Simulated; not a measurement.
# Ge2H3 (doublet): correlated methods under varied settings at a displaced geometry (v1)

What do other methods and options give for Ge2H3 (doublet) at this geometry, and how long do they take?

Computed with an electronic-structure code, Gaussian basis. Level: the settings change from run to run.

15 further runs of the same task are left out: 6 that didn't finish, 9 set aside as unsound or not needed.

### 1 What is computed

The geometry is a PBE0/def2-TZVP stationary point (not a proven minimum) with its atoms shifted at random (size 0.040 Å). No spin-orbit coupling is included. The filled d shell of Ge may be among the frozen orbitals whatever the setting's name suggests; the logs give the count.

5 atoms, charge 0, spin multiplicity 2.

Atoms are counted from 1 here; the program's logs count them from 0.

Bond lengths: Ge1–Ge2 2.417 Å, Ge1–H3 1.550 Å, Ge1–H4 1.552 Å, Ge2–H5 1.611 Å. Angles: Ge2–Ge1–H3 127.8°, Ge2–Ge1–H4 122.3°, H3–Ge1–H4 109.9°, Ge1–Ge2–H5 89.4°.

### 2 CISD/cc-pVDZ

Input file in.yaml:

```yaml
crystal:
  periodic: [false, false, false]
  atoms:
    - {symbol: Ge, position_ang: [0.001132, 0.020955, 1.187741]}
    - {symbol: Ge, position_ang: [0.000299, -0.042711, -1.228013]}
    - {symbol: H, position_ang: [0.048263, 1.270237, 2.104542]}
    - {symbol: H, position_ang: [-0.054514, -1.267118, 2.051153]}
    - {symbol: H, position_ang: [-0.096898, 1.564826, -1.253412]}
basis:
  gaussian: {orbitals: cc-pVDZ}
magnetization: {spin_polarized: false, initial_magnetization: 1}
correlation: {active_space: {ras: {orbitals: [5, 1, 35], electrons: 11, max_holes: 2, max_particles: 2}, fixed_orbitals: true}}
accuracy: high
```

Launch:

```
> dft run in.yaml --threads 1 --pin off --events-out ev --progress --plain --max-ram 2393MiB
```

The log of the run:

```text
Functional definition: HF
  name "HF"
  cite "Fock, Z. Phys. 61, 126 (1930) doi:10.1007/BF01340294"
  parent pbe
  exchange = exact_x
  correlation = 0
1484 factors; integrals over basis functions are off by at most 4.4e-9 eV
mean field evaluation 1: about -112990.7851 eV, gradient 9.4e0 eV
mean field evaluation 2: about -112990.7942 eV, gradient 9.4e0 eV
mean field evaluation 4: about -112991.4034 eV, gradient 1.1e0 eV
mean field evaluation 8: about -112991.4230 eV, gradient 9.5e-3 eV
mean field evaluation 16: about -112989.7155 eV, gradient 3.1e0 eV
mean field -112991.42303011 eV, -4152.3582080194 hartree, gradient 2.3e-8 eV, S^2 0.750000; 1 other end points of the search recorded, 0 dependent functions left out
reference -112991.42303011 eV, -4152.3582080194 hartree; 34, 33 occupied and 35, 36 virtual orbitals, 1484 factors
state -112996.49320732 eV, -4152.5445335950 hartree
Total energy: -112996.49320732 eV, -4152.5445335950 hartree
```

Wall time 6 s (1 thread of Arm Neoverse V2, shared host).

From the report: 80,541 determinants.

### 3 NEVPT2(1,2)/cc-pVDZ

Changes to in.yaml since step 2:

```diff
@@ -11,3 +11,3 @@
 magnetization: {spin_polarized: false, initial_magnetization: 1}
-correlation: {active_space: {ras: {orbitals: [5, 1, 35], electrons: 11, max_holes: 2, max_particles: 2}, fixed_orbitals: true}}
+correlation: {method: sc_nevpt2, electrons: outside_noble_gas, active_space: {window: {electrons: 1, orbitals: 2}}}
 accuracy: high
```

Same command.

The log of the run, shortened:

```text
Functional definition: HF
  name "HF"
  cite "Fock, Z. Phys. 61, 126 (1930) doi:10.1007/BF01340294"
  parent pbe
[...]
1484 factors; integrals over basis functions are off by at most 4.4e-9 eV
[...]
mean field -112991.42303011 eV, -4152.3582080194 hartree, gradient 2.3e-8 eV, S^2 0.750000; 1 other end points of the search recorded, 0 dependent functions left out
reference -112991.42303011 eV, -4152.3582080194 hartree; 34, 33 occupied and 35, 36 virtual orbitals, 1484 factors
state -112991.42303011 eV, -4152.3582080194 hartree
state -112991.42303011 eV, -4152.3582080194 hartree; corrected -112995.93915944 eV, -4152.5241727110 hartree
WARN: 1 active orbitals are nearly empty or full. The corrections depend on them more than the energy does, and are more stable in an active space without them
Total energy: -112995.93915944 eV, -4152.5241727110 hartree
```

Run time: 14 s. Hardware: 1 thread of Arm Neoverse V2, shared host; peak memory 0.29 GiB.

From the report: 2 determinants; active occupations 1.00, 0.00. The report marks this result as in doubt.

### 4 CASSCF(1,8)/6-31G

Changes to in.yaml since step 3:

```diff
@@ -9,5 +9,5 @@
 basis:
-  gaussian: {orbitals: cc-pVDZ}
+  gaussian: {orbitals: 6-31G}
 magnetization: {spin_polarized: false, initial_magnetization: 1}
-correlation: {method: sc_nevpt2, electrons: outside_noble_gas, active_space: {window: {electrons: 1, orbitals: 2}}}
-accuracy: high
+correlation: {active_space: {window: {electrons: 1, orbitals: 8}}}
+output: {forces: true}
```

Launched as before.

The log of the run, shortened:

```text
Functional definition: HF
  name "HF"
  cite "Fock, Z. Phys. 61, 126 (1930) doi:10.1007/BF01340294"
  parent pbe
[...]
596 factors; integrals over basis functions are off by at most 5.0e-4 eV
[...]
mean field -112974.23700969 eV, -4151.7266334180 hartree, gradient 1.0e-6 eV, S^2 0.750000; 1 other end points of the search recorded, 0 dependent functions left out
reference -112974.23700969 eV, -4151.7266334180 hartree; 34, 33 occupied and 30, 31 virtual orbitals, 596 factors
state -112974.23700969 eV, -4151.7266334180 hartree
[...]
Total energy: -112974.23700969 eV, -4151.7266334180 hartree
Atom 0 at     0.001132     0.020955     1.187741 Å, force    -0.020485    -0.110029     0.556206 eV/Å
Atom 1 at     0.000299    -0.042711    -1.228013 Å, force    -0.056617     0.290636    -0.283307 eV/Å
Atom 2 at     0.048263     1.270237     2.104542 Å, force    -0.027383    -0.191167    -0.094782 eV/Å
Atom 3 at    -0.054514    -1.267118     2.051153 Å, force     0.046537     0.217128    -0.066996 eV/Å
Atom 4 at    -0.096898     1.564826    -1.253412 Å, force     0.057947    -0.206568    -0.111121 eV/Å
Dipole moment:     0.003139     0.047298     0.062940 e Å
```

It took 8 s on 1 thread of Arm Neoverse V2, shared host.

From the report: 8 determinants; active occupations 1.00, 0.00, 0.00, 0.00, 0.00, 0.00, 0.00, 0.00. With so small a space the active step adds no correlation: the energy is the mean field's.

### 5 BCCD(T) on ROHF/STO-3G

Changes to in.yaml since step 4:

```diff
@@ -9,5 +9,5 @@
 basis:
-  gaussian: {orbitals: 6-31G}
+  gaussian: {orbitals: STO-3G}
 magnetization: {spin_polarized: false, initial_magnetization: 1}
-correlation: {active_space: {window: {electrons: 1, orbitals: 8}}}
+correlation: {method: bccd_t, electrons: outside_noble_gas}
 output: {forces: true}
```

Launched as before.

The log of the run, shortened:

```text
Functional definition: HF
  name "HF"
  cite "Fock, Z. Phys. 61, 126 (1930) doi:10.1007/BF01340294"
  parent pbe
[...]
393 factors; integrals over basis functions are off by at most 2.2e-5 eV
[...]
mean field -111706.88501774 eV, -4105.1523067556 hartree, gradient 7.9e-6 eV, S^2 0.750000; 2 other end points of the search recorded, 0 dependent functions left out
[...]
determinant -111706.88501774 eV, -4105.1523067556 hartree, with singles and doubles -111709.31323218 eV, -4105.2415419904 hartree
determinant -111704.67523548 eV, -4105.0710987555 hartree, with singles and doubles -111708.43063521 eV, -4105.2091071502 hartree
28 core orbitals not correlated, not the lowest: weight in the atoms' cores, before any rotation towards them, 0.832 or more for the frozen orbitals, at most 0.185 for the correlated occupied ones
reference -111706.88501774 eV, -4105.1523067556 hartree; 6, 5 occupied and 5, 6 virtual orbitals, 393 factors
second order -1.55739842 eV of doubles, -0.02838285 eV of singles
cycle   1  -2.42900245 eV  change   -7.9e-4 eV  update   5.1e-3
[...]
cycle  15  -2.42590907 eV  change   -5.5e-7 eV  update   6.9e-7
perturbative correction -0.03235861 eV, -0.0011891571 hartree
[...]
Total energy: -111709.34328541 eV, -4105.2426464265 hartree
Atom 0 at     0.001132     0.020955     1.187741 Å, force    -0.081937    -0.174917     0.628667 eV/Å
Atom 1 at     0.000299    -0.042711    -1.228013 Å, force    -0.095879     1.652394     1.147985 eV/Å
Atom 2 at     0.048263     1.270237     2.104542 Å, force    -0.035144    -1.323073    -0.906097 eV/Å
Atom 3 at    -0.054514    -1.267118     2.051153 Å, force     0.098837     1.408049    -0.838372 eV/Å
Atom 4 at    -0.096898     1.564826    -1.253412 Å, force     0.114122    -1.562453    -0.032183 eV/Å
Dipole moment:     0.000401     0.042511     0.057650 e Å
```

Run time: 2.2 s. Hardware: 1 thread of Arm Neoverse V2, shared host.

From the report: correlation -2.4583 eV; largest double amplitude 0.07.

### 6 CISD/cc-pVDZ

Changes to in.yaml since step 5:

```diff
@@ -9,5 +9,6 @@
 basis:
-  gaussian: {orbitals: STO-3G}
+  gaussian: {orbitals: cc-pVDZ}
 magnetization: {spin_polarized: false, initial_magnetization: 1}
-correlation: {method: bccd_t, electrons: outside_noble_gas}
+correlation: {active_space: {ras: {orbitals: [5, 1, 35], electrons: 11, max_holes: 2, max_particles: 2}, fixed_orbitals: true}}
+scf: {lower_state_search: off}
 output: {forces: true}
```

Same command.

The log of the run, shortened:

```text
Functional definition: HF
  name "HF"
  cite "Fock, Z. Phys. 61, 126 (1930) doi:10.1007/BF01340294"
  parent pbe
[...]
785 factors; integrals over basis functions are off by at most 1.2e-3 eV
[...]
mean field -112991.42287955 eV, -4152.3582024863 hartree, gradient 2.0e-6 eV, S^2 0.750000; 0 other end points of the search recorded, 0 dependent functions left out
reference -112991.42287955 eV, -4152.3582024863 hartree; 34, 33 occupied and 35, 36 virtual orbitals, 785 factors
state -112996.49305211 eV, -4152.5445278911 hartree
[...]
Total energy: -112996.49305211 eV, -4152.5445278911 hartree
Atom 0 at     0.001132     0.020955     1.187741 Å, force    -0.032167     0.014027     0.072898 eV/Å
Atom 1 at     0.000299    -0.042711    -1.228013 Å, force    -0.045648     0.206269    -0.187386 eV/Å
Atom 2 at     0.048263     1.270237     2.104542 Å, force    -0.018439    -0.129167     0.053552 eV/Å
Atom 3 at    -0.054514    -1.267118     2.051153 Å, force     0.042293     0.142266     0.034265 eV/Å
Atom 4 at    -0.096898     1.564826    -1.253412 Å, force     0.053961    -0.233395     0.026670 eV/Å
Dipole moment:     0.004451    -0.005494     0.136176 e Å
Checks for a lower state left out: starts, cluster_reference, orbital_swaps, neighbouring_geometries, increment
```

Run time: 8 s. Hardware: 1 thread of Arm Neoverse V2, shared host.

From the report: 80,541 determinants.

### 7 CCSD(T) on UHF/cc-pVDZ

Input file in.yaml:

```yaml
crystal:
  periodic: [false, false, false]
  atoms:
    - {symbol: Ge, position_ang: [0.001132, 0.020955, 1.187741]}
    - {symbol: Ge, position_ang: [0.000299, -0.042711, -1.228013]}
    - {symbol: H, position_ang: [0.048263, 1.270237, 2.104542]}
    - {symbol: H, position_ang: [-0.054514, -1.267118, 2.051153]}
    - {symbol: H, position_ang: [-0.096898, 1.564826, -1.253412]}
basis:
  gaussian: {orbitals: cc-pVDZ}
magnetization: {spin_polarized: true, initial_magnetization: 1}
correlation: {method: ccsd_t, electrons: outside_noble_gas}
scf: {omitted_lower_state_checks: [cluster_reference]}
```

Launched as before.

The log of the run, shortened:

```text
Functional definition: HF
  name "HF"
  cite "Fock, Z. Phys. 61, 126 (1930) doi:10.1007/BF01340294"
  parent pbe
[...]
785 factors; integrals over basis functions are off by at most 1.2e-3 eV
[...]
mean field -112991.49394285 eV, -4152.3608140144 hartree, gradient 2.2e-6 eV, S^2 0.771651; 2 other end points of the search recorded, 0 dependent functions left out
28 core orbitals not correlated: weight in the atoms' cores, before any rotation towards them, 0.999 or more for the frozen orbitals, at most 0.000 for the correlated occupied ones
reference -112991.49394285 eV, -4152.3608140144 hartree; 6, 5 occupied and 35, 36 virtual orbitals, 785 factors
second order -4.38970603 eV of doubles, -0.00000000 eV of singles
cycle   1  -5.15508866 eV  change   -7.7e-1 eV  update   7.8e-2
[...]
cycle  15  -5.48119540 eV  change   -4.0e-6 eV  update   6.9e-6
perturbative correction -0.16887188 eV, -0.0062059272 hartree
Total energy: -112997.14401013 eV, -4152.5684501571 hartree
Checks for a lower state left out: cluster_reference
```

It took 3.9 s on 1 thread of Arm Neoverse V2, shared host.

From the report: ⟨S²⟩ of the determinant 0.772 (pure doublet: 0.75); correlation -5.6501 eV; T1 0.021; largest double amplitude 0.06.

### 8 BCCD on ROHF/cc-pVDZ

Changes to in.yaml since step 7:

```diff
@@ -10,4 +10,6 @@
   gaussian: {orbitals: cc-pVDZ}
-magnetization: {spin_polarized: true, initial_magnetization: 1}
-correlation: {method: ccsd_t, electrons: outside_noble_gas}
-scf: {omitted_lower_state_checks: [cluster_reference]}
+magnetization: {spin_polarized: false, initial_magnetization: 1}
+hamiltonian: {pseudopotentials: {relativity: none}}
+correlation: {method: bccd, electrons: outside_noble_gas}
+scf: {lower_state_search: off}
+output: {forces: true}
```

The command is unchanged.

The log of the run, shortened:

```text
Functional definition: HF
  name "HF"
  cite "Fock, Z. Phys. 61, 126 (1930) doi:10.1007/BF01340294"
  parent pbe
[...]
785 factors; integrals over basis functions are off by at most 1.2e-3 eV
[...]
mean field -112991.42287955 eV, -4152.3582024863 hartree, gradient 2.0e-6 eV, S^2 0.750000; 0 other end points of the search recorded, 0 dependent functions left out
28 core orbitals not correlated: weight in the atoms' cores, before any rotation towards them, 1.000 or more for the frozen orbitals, at most 0.000 for the correlated occupied ones
reference -112991.42287955 eV, -4152.3582024863 hartree; 6, 5 occupied and 35, 36 virtual orbitals, 785 factors
second order -4.44104750 eV of doubles, -0.03635102 eV of singles
cycle   1  -5.25608552 eV  change   -7.8e-1 eV  update   7.6e-2
[...]
cycle  17  -5.54341898 eV  change   -3.0e-7 eV  update   7.2e-7
[...]
Total energy: -112996.96629853 eV, -4152.5619193764 hartree
Atom 0 at     0.001132     0.020955     1.187741 Å, force    -0.045791     0.024781     0.059870 eV/Å
Atom 1 at     0.000299    -0.042711    -1.228013 Å, force    -0.029877     0.114163    -0.275271 eV/Å
Atom 2 at     0.048263     1.270237     2.104542 Å, force    -0.006379    -0.061876     0.106232 eV/Å
Atom 3 at    -0.054514    -1.267118     2.051153 Å, force     0.039872     0.074160     0.077015 eV/Å
Atom 4 at    -0.096898     1.564826    -1.253412 Å, force     0.042175    -0.151227     0.032154 eV/Å
Dipole moment:     0.004080    -0.007201     0.130324 e Å
Checks for a lower state left out: starts, cluster_reference, orbital_swaps, neighbouring_geometries, increment
```

Run time: 8.5 s. Hardware: 1 thread of Arm Neoverse V2, shared host; peak memory 0.25 GiB.

From the report: correlation -5.5434 eV; largest double amplitude 0.06.

### 9 CASSCF(1,8)/cc-pVDZ

Changes to in.yaml since step 8:

```diff
@@ -11,5 +11,3 @@
 magnetization: {spin_polarized: false, initial_magnetization: 1}
-hamiltonian: {pseudopotentials: {relativity: none}}
-correlation: {method: bccd, electrons: outside_noble_gas}
-scf: {lower_state_search: off}
-output: {forces: true}
+correlation: {active_space: {window: {electrons: 1, orbitals: 8}, states: [{multiplicity: 2, weights: [1, 0.5]}]}}
+scf: {lower_state_search: full}
```

Same command.

The log of the run:

```text
Functional definition: HF
  name "HF"
  cite "Fock, Z. Phys. 61, 126 (1930) doi:10.1007/BF01340294"
  parent pbe
  exchange = exact_x
  correlation = 0
1389 factors; integrals over basis functions are off by at most 2.0e-7 eV
mean field evaluation 1: about -112990.7720 eV, gradient 9.4e0 eV
mean field evaluation 2: about -112990.7935 eV, gradient 9.4e0 eV
mean field evaluation 4: about -112991.4020 eV, gradient 1.1e0 eV
mean field evaluation 8: about -112991.4224 eV, gradient 1.3e-1 eV
mean field evaluation 16: about -112990.1276 eV, gradient 2.7e0 eV
mean field evaluation 32: about -112991.4230 eV, gradient 2.7e-3 eV
mean field evaluation 64: about -112991.3452 eV, gradient 1.2e0 eV
mean field -112991.42302983 eV, -4152.3582080088 hartree, gradient 4.9e-6 eV, S^2 0.750000; 6 other end points of the search recorded, 0 dependent functions left out
reference -112991.42302983 eV, -4152.3582080088 hartree; 34, 33 occupied and 35, 36 virtual orbitals, 1389 factors
state -112991.39435126 eV, -4152.3571540911 hartree
state -112988.32433865 eV, -4152.2443332083 hartree
Total energy: -112990.37101372 eV, -4152.3195471302 hartree
```

Run time: 11 s. Hardware: 1 thread of Arm Neoverse V2, shared host; peak memory 0.31 GiB.

From the report: 8 determinants; active occupations (of the averaged states) 0.67, 0.33, 0.00, 0.00, 0.00, 0.00, 0.00, 0.00.

### 10 CCSD on ROHF/def2-mTZVP

Changes to in.yaml since step 9:

```diff
@@ -9,5 +9,6 @@
 basis:
-  gaussian: {orbitals: cc-pVDZ}
+  gaussian: {orbitals: def2-mTZVP}
 magnetization: {spin_polarized: false, initial_magnetization: 1}
-correlation: {active_space: {window: {electrons: 1, orbitals: 8}, states: [{multiplicity: 2, weights: [1, 0.5]}]}}
-scf: {lower_state_search: full}
+correlation: {method: ccsd, electrons: outside_noble_gas}
+scf: {lower_state_search: off}
+output: {forces: true}
```

The command is unchanged.

The log of the run, shortened:

```text
Functional definition: HF
  name "HF"
  cite "Fock, Z. Phys. 61, 126 (1930) doi:10.1007/BF01340294"
  parent pbe
[...]
787 factors; integrals over basis functions are off by at most 6.9e-4 eV
[...]
mean field -112992.86323699 eV, -4152.4111346457 hartree, gradient 1.4e-6 eV, S^2 0.750000; 0 other end points of the search recorded, 0 dependent functions left out
28 core orbitals not correlated: weight in the atoms' cores, before any rotation towards them, 1.000 or more for the frozen orbitals, at most 0.000 for the correlated occupied ones
reference -112992.86323699 eV, -4152.4111346457 hartree; 6, 5 occupied and 47, 48 virtual orbitals, 787 factors
second order -4.01125948 eV of doubles, -0.03555047 eV of singles
cycle   1  -4.71298844 eV  change   -6.7e-1 eV  update   7.8e-2
[...]
cycle  17  -5.03213110 eV  change   -5.8e-7 eV  update   6.5e-7
[...]
Total energy: -112997.89536808 eV, -4152.5960620526 hartree
Atom 0 at     0.001132     0.020955     1.187741 Å, force    -0.047537     0.005455    -0.133161 eV/Å
Atom 1 at     0.000299    -0.042711    -1.228013 Å, force    -0.019539     0.008787    -0.158249 eV/Å
Atom 2 at     0.048263     1.270237     2.104542 Å, force     0.000937     0.051228     0.160603 eV/Å
Atom 3 at    -0.054514    -1.267118     2.051153 Å, force     0.034339    -0.036499     0.122783 eV/Å
Atom 4 at    -0.096898     1.564826    -1.253412 Å, force     0.031799    -0.028971     0.008024 eV/Å
Dipole moment:     0.002855     0.003652     0.133094 e Å
Checks for a lower state left out: starts, cluster_reference, orbital_swaps, neighbouring_geometries, increment
```

Wall time 11 s (1 thread of Arm Neoverse V2, shared host); peak memory 0.26 GiB.

From the report: correlation -5.0321 eV; T1 0.020; largest double amplitude 0.05.

### 11 All runs side by side


```
                                       level         correlated  functions   energy (eV)  from UCCSDT(Q) (meV)   time
                                CISD/cc-pVDZ  outside noble gas         69  -112996.4932                 697.4    6 s
                       NEVPT2(1,2)/cc-pVDZ †  outside noble gas         69  -112995.9392                1251.4   14 s
                           CASSCF(1,8)/6-31G                            64  -112974.2370                          8 s
                      BCCD(T) on ROHF/STO-3G  outside noble gas         39  -111709.3433                        2.2 s
                                CISD/cc-pVDZ  outside noble gas         69  -112996.4931                 697.5    8 s
                      CCSD(T) on UHF/cc-pVDZ  outside noble gas         69  -112997.1440                  46.6  3.9 s
                        BCCD on ROHF/cc-pVDZ  outside noble gas         69  -112996.9663                        8.5 s
CASSCF(1,8)/cc-pVDZ (mean of several states)                            69  -112990.3710                         11 s
                     CCSD on ROHF/def2-mTZVP  outside noble gas         81  -112997.8954                         11 s
```

### 12 Results

| quantity | value |
| --- | --- |
| runs | 9 |
| quickest | BCCD(T) on ROHF/STO-3G, 2.2 s |
| slowest | NEVPT2(1,2)/cc-pVDZ †, 14 s |

What this shows: Total energies in different bases, with other cores or another treatment of relativity can't be set against each other. NEVPT2(1,2)/cc-pVDZ † took 6 times as long as BCCD(T) on ROHF/STO-3G; the jobs differ in more than the method. Among the correlated runs with a miss given, it spans +47 to +1251 meV.
